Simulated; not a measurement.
# InSe: response to strain

Aim: deform InSe (equal xx and yy strain of -2 %) and compute stress, forces and field gradients with LAPW, PAW and all-electron datasets made for the crystal.

Computed with an electronic-structure code (DFT PBE, scalar-relativistic, unless a step's input says otherwise).

### Step 1. The structure to begin with

It takes space group C2/m (No. 12, monoclinic). The conventional cell has a = 11.736 Å, b = 4.110 Å, c = 4.610 Å, α = 90.00°, β = 110.30°, γ = 90.00°. Around In (site symmetry m) lie 3 Se at 2.58 to 2.78 Å and 1 In at 2.74 Å. Se (site symmetry m) has 3 In at 2.58 to 2.78 Å as nearest neighbours.

Coordinates:

```cif
data_structure
_symmetry_space_group_name_H-M 'P 1'
_symmetry_Int_Tables_number 1
_cell_length_a 6.2173
_cell_length_b 6.2173
_cell_length_c 4.6100
_cell_angle_alpha 109.114
_cell_angle_beta 109.114
_cell_angle_gamma 38.602
_cell_volume 104.27
loop_
_atom_site_label
_atom_site_type_symbol
_atom_site_fract_x
_atom_site_fract_y
_atom_site_fract_z
_atom_site_occupancy
In1 In 0.88400 0.88400 0.00500 1
In2 In 0.11600 0.11600 0.99500 1
Se1 Se 0.66000 0.66000 0.64200 1
Se2 Se 0.34000 0.34000 0.35800 1
```

Atoms are numbered in the order of the input: In1, In2, Se3, Se4.

### Step 2. The deformed structure

Space group C2/m before, C2/m after.

### Step 3. All-electron LAPW

Contents of input.yaml:

```yaml
crystal:
  lattice:
    - [5.7505446231, -2.0139, 0.0]
    - [5.7505446231, 2.0139, 0.0]
    - [-1.5674273823, 0.0, 4.3236564064]
  atoms:
    - { symbol: In, position: [0.884, 0.884, 0.005] }
    - { symbol: In, position: [0.116, 0.116, 0.995] }
    - { symbol: Se, position: [0.66, 0.66, 0.642] }
    - { symbol: Se, position: [0.34, 0.34, 0.358] }
kpoints:
  mp_grid: { grid: [7, 7, 6] }
  band_path:
    path:
      - [0.0, 0.0, 0.0]
      - [-0.2846914931, 0.2846914931, 0.0]
      - [-0.7153085069, -0.2846914931, 0.0]
      - [-0.5, -0.5, 0.0]
      - [0.0, 0.0, 0.0]
      - [-0.5, -0.5, 0.5]
      - [-0.7448765044, -0.2551234956, 0.5]
      - [-0.2551234956, 0.2551234956, 0.5]
      - [0.0, 0.0, 0.5]
    npoints: 5
scf:
  occupations: { method: fermi_dirac, width: 0.02 }
hamiltonian:
  xc: pbe
  pseudopotentials: { kind: all_electron, lapw: { basis_error: 0.0005 } }
output:
  forces: true
  stress: true
  eigenvalues: true
```

Command:

```console
dft run input.yaml --threads 1 --pin off --max-ram 4096MiB --backend cpu --events-out ev --progress --plain --runs-dir out
```

Log, cut to the lines that bear on the results:

```text
LAPW: plane waves up to 9.173 Å⁻¹, error target 5.0e-4 eV per atom; small_component_spin mean_spin; Se in spheres of 1.230 Å, 24 of its electrons in bands, Dirac shells []; In in spheres of 1.318 Å, 21 of its electrons in bands, Dirac shells []
[...]
Pseudopotentials: kind: all_electron
Pseudopotential: In, LAPW, valence charge 21, Koelling and Harmon's equation, gaussian nucleus
Pseudopotential: Se, LAPW, valence charge 24, Koelling and Harmon's equation, gaussian nucleus
Functional definition: PBE
[...]
Crystal: 4 atoms, lattice volume = 100.145 Å³
Basis set: ecut = 320.6113563556898 eV, 1303 PW (Γ), FFT grids on a1−a2, a2, a3, exchange–correlation at level 2
Bands: 54, of which v1, the nominal top of the filled ones, is band 45 counted from 1 (44 counted from 0)
Symmetry: 4 space group operations
Space group: C2/m (ITA 12), of the structure as read, at distance tolerance 4.6e-5 Å
k-points: 88 of 294
[...]
SCF iter   1: F=—  HF=-452345.390467 eV  |F-HF|=—  |Δ(HF+E_count)|=         —  Δρ=2.84e-2  dr2=1.52e0  ethr=1.68e-3  ⟨swp⟩=2.0  Hψ=30002  notcnv=0
[...]
the basis was enlarged: its passes take 760.2 KiB over the memory plan, 1 of 1 planned eigensolver slots
[...]
SCF iter   9: F=-452344.916538 eV  HF=-452344.916538 eV  |F-HF|=1.27e-8  |Δ(HF+E_count)|=   2.14e-7  Δρ=5.51e-6  dr2=3.91e-8  ethr=3.25e-10  ⟨swp⟩=3.0  Hψ=14275  notcnv=0
[...]
NSCF: frozen V_eff on 41 k-points
SCF converged after 9 iterations
Free energy (F): -452344.916538 eV
[...]
E sigma→0 (E₀):  -452344.916538 eV
Fermi energy:    11.647751 eV
[...]
--- Forces (eV/Å), atoms counted from 1 ---
  atom   1  In    -0.08375073    -0.00000000     0.58854205
  atom   2  In     0.08375073     0.00000000    -0.58854205
  atom   3  Se    -0.86172203     0.00000000    -0.36158919
  atom   4  Se     0.86172203    -0.00000000     0.36158919
[...]
--- Stress (GPa, compression-positive) ---
        9.706228      -0.000000       2.652538
       -0.000000       3.901024      -0.000000
        2.652538      -0.000000       4.246051
  P = ⅓ Tr σ = 5.9511 GPa (59.511 kbar)
--- Band table (eV; the first three rows and the last of 88) ---
[...]
```

Wall time 3.5 min (1 thread of Arm Neoverse V1, shared host); peak memory 1.1 GiB.

Read from it: pressure 5.95 GPa; gap 1.05 eV; largest force 0.935 eV/Å.

### Step 4. PAW on the default files

Contents of input.yaml:

```yaml
crystal:
  lattice:
    - [5.7505446231, -2.0139, 0.0]
    - [5.7505446231, 2.0139, 0.0]
    - [-1.5674273823, 0.0, 4.3236564064]
  atoms:
    - { symbol: In, position: [0.884, 0.884, 0.005] }
    - { symbol: In, position: [0.116, 0.116, 0.995] }
    - { symbol: Se, position: [0.66, 0.66, 0.642] }
    - { symbol: Se, position: [0.34, 0.34, 0.358] }
kpoints:
  mp_grid: { grid: [7, 7, 6] }
scf:
  occupations: { method: fermi_dirac, width: 0.02 }
hamiltonian:
  xc: pbe
  pseudopotentials: { kind: paw }
output:
  forces: true
  stress: true
  eigenvalues: true
  efg: { contact_densities: true }
  write_density: true
  write_potential: true
  elf: true
  volumetric_format: npy
```

Command:

```console
dft run input.yaml --threads 1 --pin off --max-ram 4096MiB --backend cpu --events-out ev --progress --plain --runs-dir out
```

Log, cut to the lines that bear on the results:

```text
In: output.efg is read without spin–orbit coupling, which moves field gradients at and beside such atoms by some per cent and up to a factor of two; PAW files take it under magnetization.noncollinear and magnetization.spin_orbit
[...]
Pseudopotentials: kind: paw
Pseudopotential: In, paw, valence charge 13, recommended cutoff 420 eV (normal)
Pseudopotential: Se, paw, valence charge 16, recommended cutoff 420 eV (normal)
[... 1 set-up line as earlier in the session ...]
[...]
Crystal: 4 atoms, lattice volume = 100.145 Å³
Basis set: ecut = 420 eV, 1973 PW (Γ), exchange–correlation on 90×90×64 points (8 copies of the dense FFT grid, shifted against one another)
Bands: 35, of which v1, the nominal top of the filled ones, is band 29 counted from 1 (28 counted from 0)
[... 2 set-up lines as earlier in the session ...]
k-points: 88 of 294
[...]
--- Stress (GPa, compression-positive) ---
        9.698527      -0.000000       2.652748
       -0.000000       3.894350      -0.000000
        2.652748      -0.000000       4.239394
  P = ⅓ Tr σ = 5.9441 GPa (59.441 kbar)
--- PAW observables at the nuclei: V_zz in 10²¹ V/m², potentials from the cell's mean, atoms counted from 1 ---
  atom   1  In V_zz =   -19.246782   η = 0.0917   by run symmetry: allowed
            electrostatic potential = -7938.217287 V   contact ρ = 1133027.051623 e/Å³
  atom   2  In V_zz =   -19.246782   η = 0.0917   by run symmetry: allowed
            electrostatic potential = -7938.217287 V   contact ρ = 1133027.051623 e/Å³
  atom   3  Se V_zz =    +6.949848   η = 0.1665   by run symmetry: allowed
            electrostatic potential = -4712.287670 V   contact ρ = 262886.377413 e/Å³
  atom   4  Se V_zz =    +6.949848   η = 0.1665   by run symmetry: allowed
            electrostatic potential = -4712.287670 V   contact ρ = 262886.377413 e/Å³
--- Band table (eV; the first three rows and the last of 88) ---
[...]
```

Run time: 31 s. Hardware: 1 thread of Arm Neoverse V1, shared host; peak memory 0.56 GiB.

Read from it: pressure 5.94 GPa; gap on the k mesh 1.10 eV; largest force 0.934 eV/Å; Vzz In1 -19.25 (η = 0.09), Se3 6.95 (η = 0.17) (10²¹ V/m²).

The fields are shown in the conventional cell of this run's space group, carried over from its grid by interpolation.

Density in a lattice plane of the grid's cell (edges 11.50 and 4.60 Å, at 0.000 of the third edge), which holds In and Se.

Ten even steps from ' ' (0.02 e/Å³) to '@' (35.68 e/Å³):
```
    ..                                    ..    
                                ..              
                              --@@              
                                                
                @@--                            
                ..                              
      ..                                    ..  
    ::--..                              ..--::  
```
Columns run along the first of these edges and rows up along the second, over one cell in 24 and 8 even steps from the bottom left corner. Atoms in the plane (fractional): In at (0.88, 0.01), In at (0.12, 0.99), Se at (0.66, 0.64), Se at (0.34, 0.36).

ELF in the same plane.

Ten even steps from ' ' (0.00) to '@' (0.83):
```
++--....::..              ..==%%%%%%##::::..--==
==::::::..      ..::::..  --%%%%**%%@@==::::--++
  ......      ==@@@@@@==  ++@@++..%%@@==..      
            ++@@@@@@@@**  **@@@@@@@@++          
        ..==@@%%..++@@++  ==@@@@@@==      ......
==++--::::==@@%%**%%%%--  ..::::..      ..::::::
++==--..::::##%%%%%%==..              ..::....--
**--    ..::------::..      ..::------::..    --
```
Columns run along the first of these edges and rows up along the second, over one cell in 24 and 8 even steps from the bottom left corner. Atoms in the plane (fractional): In at (0.88, 0.01), In at (0.12, 0.99), Se at (0.66, 0.64), Se at (0.34, 0.36).

Both are smooth fields of the valence electrons: close to the nuclei they are not physical.

Maxima of ELF outside the ion cores: 0.85 beside Se, off the lines to its neighbours, 1.0 Å from Se; 0.82 in the shell around Se, 0.9 Å from Se; 0.80 on the Se–In line, 0.9 Å from Se.

### Step 5. All-electron PAW on datasets made for the crystal

input.yaml, as its differences from that of step 4:

```diff
@@ -16,3 +16,3 @@
   xc: pbe
-  pseudopotentials: { kind: paw }
+  pseudopotentials: { kind: all_electron, datasets: crystal }
 output:
@@ -22,5 +22 @@
   efg: { contact_densities: true }
-  write_density: true
-  write_potential: true
-  elf: true
-  volumetric_format: npy
```

Command:

```console
dft run input.yaml --threads 1 --pin off --max-ram 4096MiB --backend cpu --events-out ev --progress --plain --runs-dir out
```

Log:

```text
hamiltonian.pseudopotentials.datasets: crystal makes datasets for this crystal and solves the spheres of its atoms anew in each pass: cutoff 260.0 eV, the density's 1040.0 eV; for an error of 0.50 meV an atom under PBE, 2.0 meV for the cell; an energy difference from a run of another recipe may be off by several times the error for the cell, under r2SCAN by more, where some 0.1 meV an atom stays at smaller errors; Se in spheres of 1.201 Å, 6 of its electrons in bands, 10 on its site; In in spheres of 1.339 Å, 13 of its electrons in bands, 8 on its site; only band paths and densities of states list, in semicore columns, the levels of the semicore shells that are solved separately: 3d of Se, 4s of In, 4p of In
In: output.efg is read without spin–orbit coupling, which moves field gradients at and beside such atoms by some per cent and up to a factor of two; PAW files take it under magnetization.noncollinear and magnetization.spin_orbit
Engine: dft
[... 1 set-up line as earlier in the session ...]
Pseudopotential: In, paw, valence charge 21, recommended cutoff 260 eV (normal), Koelling and Harmon's equation, gaussian nucleus
Pseudopotential: Se, paw, valence charge 16, recommended cutoff 260 eV (normal), Koelling and Harmon's equation, gaussian nucleus
[... 1 set-up line as earlier in the session ...]
  parameter kappa = 0.804
  parameter beta = 0.06672455060314922
  exchange = pbe_x(kappa = kappa, mu = beta*pi^2/3)
  correlation = pbe_c(beta = beta)
Crystal: 4 atoms, lattice volume = 100.145 Å³
Basis set: ecut = 260 eV, 927 PW (Γ), exchange–correlation on 72×72×50 points (8 copies of the dense FFT grid, shifted against one another)
Bands: 23, of which v1, the nominal top of the filled ones, is band 19 counted from 1 (18 counted from 0)
[... 2 set-up lines as earlier in the session ...]
k-points: 88 of 294
Non-local potential: In, projectors of the file, l = 0: 1, l = 1: 1, l = 2: 2
Non-local potential: Se, projectors of the file, l = 0: 1, l = 1: 1
PAW form: soft (Blöchl's): semilocal exchange-correlation on the pseudo side does not see the compensation charge
PAW one-centre angular grid: In, 590 points (default); XC on its mesh's 1859 points in the sphere
PAW one-centre angular grid: Se, 110 points (default); XC on its mesh's 1857 points in the sphere
Initial density: superposition of atomic densities (neutral atoms: chi_scale 0, normalization atom)
Initial wavefunctions: pseudopotential atomic-orbital guess
Functional: x = pbe(κ = 0.804, μ = 0.2195149727645171), c = pbe(β = 0.06672455060314922)
iter 1 solved again at ethr=4.58e-3 eV; its pass at ethr=1.00e-1 eV (dr2=1.74e0 eV) is discarded
SCF iter   1: F=—  HF=-452345.357695 eV  |F-HF|=—  |Δ(HF+E_count)|=         —  Δρ=3.05e-2  dr2=1.68e0  ethr=4.58e-3  ⟨swp⟩=3.2  Hψ=10077  notcnv=0
preconditioner: auto → Resta (q_TF=auto, 2.321 Å⁻¹)  ε∞=4.1  [insulator: Δε(μ)=1.348 eV  Ē_g=12.964 eV  σ=0.020 eV  W_gap=1.00  n_scr=18 (ndim 8)  ℏωp=22.9 eV  f_vac=0.000  D(μ)=0.00/eV (n_scr^D=0)  ε∞_Penn≈4.1]
SCF iter   2: F=—  HF=-452344.960805 eV  |F-HF|=—  |Δ(HF+E_count)|=   3.97e-1  Δρ=1.52e-2  dr2=3.02e-1  ethr=4.41e-3  ⟨swp⟩=3.1  Hψ=4405  notcnv=0  defer=1
iter 3 solved again at ethr=4.76e-5 eV; its pass at ethr=7.94e-4 eV (dr2=1.81e-2 eV) is discarded
SCF iter   3: F=—  HF=-452344.911923 eV  |F-HF|=—  |Δ(HF+E_count)|=   4.89e-2  Δρ=4.69e-3  dr2=1.84e-2  ethr=4.76e-5  ⟨swp⟩=2.4  Hψ=10306  notcnv=0  defer=13
SCF iter   4: F=—  HF=-452344.914153 eV  |F-HF|=—  |Δ(HF+E_count)|=   2.23e-3  Δρ=1.32e-3  dr2=1.48e-3  ethr=4.76e-5  ⟨swp⟩=3.3  Hψ=5025  notcnv=0  defer=15
SCF iter   5: F=—  HF=-452344.916948 eV  |F-HF|=—  |Δ(HF+E_count)|=   2.80e-3  Δρ=4.01e-4  dr2=1.56e-4  ethr=3.88e-6  ⟨swp⟩=3.0  Hψ=5201  notcnv=0  defer=4
SCF iter   6: F=—  HF=-452344.917075 eV  |F-HF|=—  |Δ(HF+E_count)|=   1.27e-4  Δρ=1.75e-4  dr2=3.46e-5  ethr=4.11e-7  ⟨swp⟩=3.0  Hψ=4770  notcnv=0  defer=2
SCF iter   7: F=—  HF=-452344.917111 eV  |F-HF|=—  |Δ(HF+E_count)|=   3.66e-5  Δρ=3.40e-5  dr2=1.30e-6  ethr=9.12e-8  ⟨swp⟩=3.0  Hψ=4396  notcnv=0  defer=2
SCF iter   8: F=—  HF=-452344.917114 eV  |F-HF|=—  |Δ(HF+E_count)|=   2.10e-6  Δρ=1.19e-5  dr2=1.66e-7  ethr=3.41e-9  ⟨swp⟩=3.0  Hψ=4346  notcnv=0  defer=1
SCF iter   9: F=-452344.917114 eV  HF=-452344.917114 eV  |F-HF|=2.68e-9  |Δ(HF+E_count)|=   7.62e-8  Δρ=3.49e-6  dr2=1.36e-8  ethr=4.37e-10  ⟨swp⟩=3.0  Hψ=5106  notcnv=0  defer=1
SCF 1 converged in 9 iterations: F = -452344.917112 eV  dr2 = 1.36e-8
  Residual-converged pass: ⟨swp⟩=3.2  Hψ=4197  notcnv=0  max |occ|·‖R‖ = 6.6e-6 eV (tolerance 6.7e-6 eV)  dr2=1.39e-8  dr2_onsite=8.20e-9  max |Δocc| = 2.4e-17
SCF converged after 9 iterations
Free energy (F): -452344.917112 eV
Harris-Foulkes:  -452344.917112 eV  (|F-HF|=2.68e-9)
Internal energy: -452344.917112 eV  (E = F + TS)
E sigma→0 (E₀):  -452344.917112 eV
Past the cutoff: the bands carry plane waves up to 1.75 times it, of which those up to 1.5 times it add -0.000298 eV an atom, each by itself; the spheres take 0.000403 eV an atom off the energy for waves past 1.75 times it
By the cutoff:   a pressure is off by up to 0.008 GPa (1.2 times the spheres' own share and the shells' term, over an atom's volume, and 0.004 GPa: a bound that held against runs at twice the plane waves)
Past the cutoffs: a stress includes 0.0027 GPa for waves and charges beyond them, in addition to the slope of what the spheres take
In the spheres:  the bands' charges fall short by 4.5e-8 e at most (sound up to 1e-3), those of shells solved beside the bands by 4.2e-8 e (sound up to 5e-4)
Fermi energy:    11.647773 eV
--- Per-component energies (eV) ---
  The terms above E_closure are by the made datasets' own strengths, without shells solved beside the bands.
--- Forces (eV/Å), atoms counted from 1 ---
  atom   1  In    -0.08380305    -0.00000000     0.58855515
  atom   2  In     0.08380305     0.00000000    -0.58855515
  atom   3  Se    -0.86175084     0.00000000    -0.36175571
  atom   4  Se     0.86175084    -0.00000000     0.36175571
  max |Σ_I F_I| component: 5.55e-17 eV/Å
--- Stress (GPa, compression-positive) ---
        9.706096      -0.000000       2.652752
       -0.000000       3.899525      -0.000000
        2.652752      -0.000000       4.244790
  P = ⅓ Tr σ = 5.9501 GPa (59.501 kbar)
  It holds what live shells' own plane waves past their cutoff add
--- PAW observables at the nuclei: V_zz in 10²¹ V/m², potentials from the cell's mean, atoms counted from 1 ---
  atom   1  In V_zz =   -19.207118   η = 0.0916   by run symmetry: allowed
            electrostatic potential = -7938.098547 V   contact ρ = 1132968.162160 e/Å³
  atom   2  In V_zz =   -19.207118   η = 0.0916   by run symmetry: allowed
            electrostatic potential = -7938.098547 V   contact ρ = 1132968.162160 e/Å³
  atom   3  Se V_zz =    +6.997580   η = 0.1695   by run symmetry: allowed
            electrostatic potential = -4712.250419 V   contact ρ = 262956.827627 e/Å³
  atom   4  Se V_zz =    +6.997580   η = 0.1695   by run symmetry: allowed
            electrostatic potential = -4712.250419 V   contact ρ = 262956.827627 e/Å³
--- Band table (eV; the first three rows and the last of 88) ---
  k-point 0: bands = ["-3.7452", "-3.7032", "-3.3511", "-3.3215", "-3.2696", "-3.2633", "-3.2391", "-3.1670", "-3.1448", "-2.9762", "-2.5964", "-0.4063", "6.2919", "6.8257", "7.0462", "8.1407", "8.7640", "9.1513", "9.9484", "14.1075"]
  k-point 1: bands = ["-3.7529", "-3.7044", "-3.3519", "-3.3124", "-3.2706", "-3.2670", "-3.2407", "-3.1548", "-3.1441", "-2.9761", "-2.4613", "-0.5551", "5.6804", "6.5762", "7.1416", "8.6837", "8.8802", "9.9333", "10.0032", "13.6348"]
  k-point 2: bands = ["-3.7635", "-3.7070", "-3.3537", "-3.3005", "-3.2735", "-3.2687", "-3.2446", "-3.1430", "-3.1381", "-2.9748", "-2.0799", "-0.9595", "4.9229", "5.9845", "7.9047", "9.1937", "9.5831", "10.0227", "10.6133", "12.7497"]
  k-point 87: bands = ["-3.8081", "-3.5014", "-3.4888", "-3.4284", "-3.3336", "-3.2376", "-3.2334", "-3.1955", "-3.0604", "-2.9475", "-1.7278", "-0.9652", "4.5906", "5.5195", "7.9906", "8.4564", "9.7630", "9.8374", "10.8253", "13.2068"]
```

Wall time 33 s (1 thread of Arm Neoverse V1, shared host); peak memory 0.82 GiB.

Result: pressure 5.95 GPa; gap on the k mesh 1.10 eV; largest force 0.935 eV/Å; Vzz In1 -19.21 (η = 0.09), Se3 7.00 (η = 0.17) (10²¹ V/m²).

### Step 6. Side by side

Stress (GPa, compression positive):

```csv
method,xx,yy,zz,yz,xz,xy
LAPW,9.71,3.90,4.25,0.00,2.65,0.00
PAW,9.70,3.89,4.24,0.00,2.65,0.00
crystal datasets,9.71,3.90,4.24,0.00,2.65,0.00
```

Forces (eV/Å):

```
atom  LAPW x  LAPW y  LAPW z   PAW x  PAW y   PAW z  crystal datasets x  crystal datasets y  crystal datasets z
 In1  -0.084   0.000   0.589  -0.084  0.000   0.589              -0.084               0.000               0.589
 In2   0.084   0.000  -0.589   0.084  0.000  -0.589               0.084               0.000              -0.589
 Se3  -0.862   0.000  -0.362  -0.862  0.000  -0.361              -0.862               0.000              -0.362
 Se4   0.862   0.000   0.362   0.862  0.000   0.361               0.862               0.000               0.362
```

| method | pressure (GPa) | gap on the k mesh (eV) | largest force (eV/Å) | Vzz In1 (10²¹ V/m²) | Vzz Se3 (10²¹ V/m²) | SCF cycles, all passes |
| --- | --- | --- | --- | --- | --- | --- |
| LAPW | 5.95 | 1.10 | 0.935 | – | – | 9 |
| PAW | 5.94 | 1.10 | 0.934 | -19.25 | 6.95 | 6 |
| crystal datasets | 5.95 | 1.10 | 0.935 | -19.21 | 7.00 | 9 |

### Step 7. Outcome

| quantity | value |
| --- | --- |
| pressure | LAPW 5.95, PAW 5.94, crystal datasets 5.95 GPa |
| largest shear or deviatoric stress (LAPW) | 3.76 GPa |

The largest part of the stress beyond the pressure is 3.76 GPa in size, in the xx component; the atoms are carried along and not relaxed. No run of the undeformed cell stands beside it, so the pressure holds what the given cell had before the change. PAW: stress within 0.01 GPa of LAPW, forces within 1 meV/Å. Crystal datasets: stress within 0.01 GPa of LAPW, forces within 1 meV/Å.
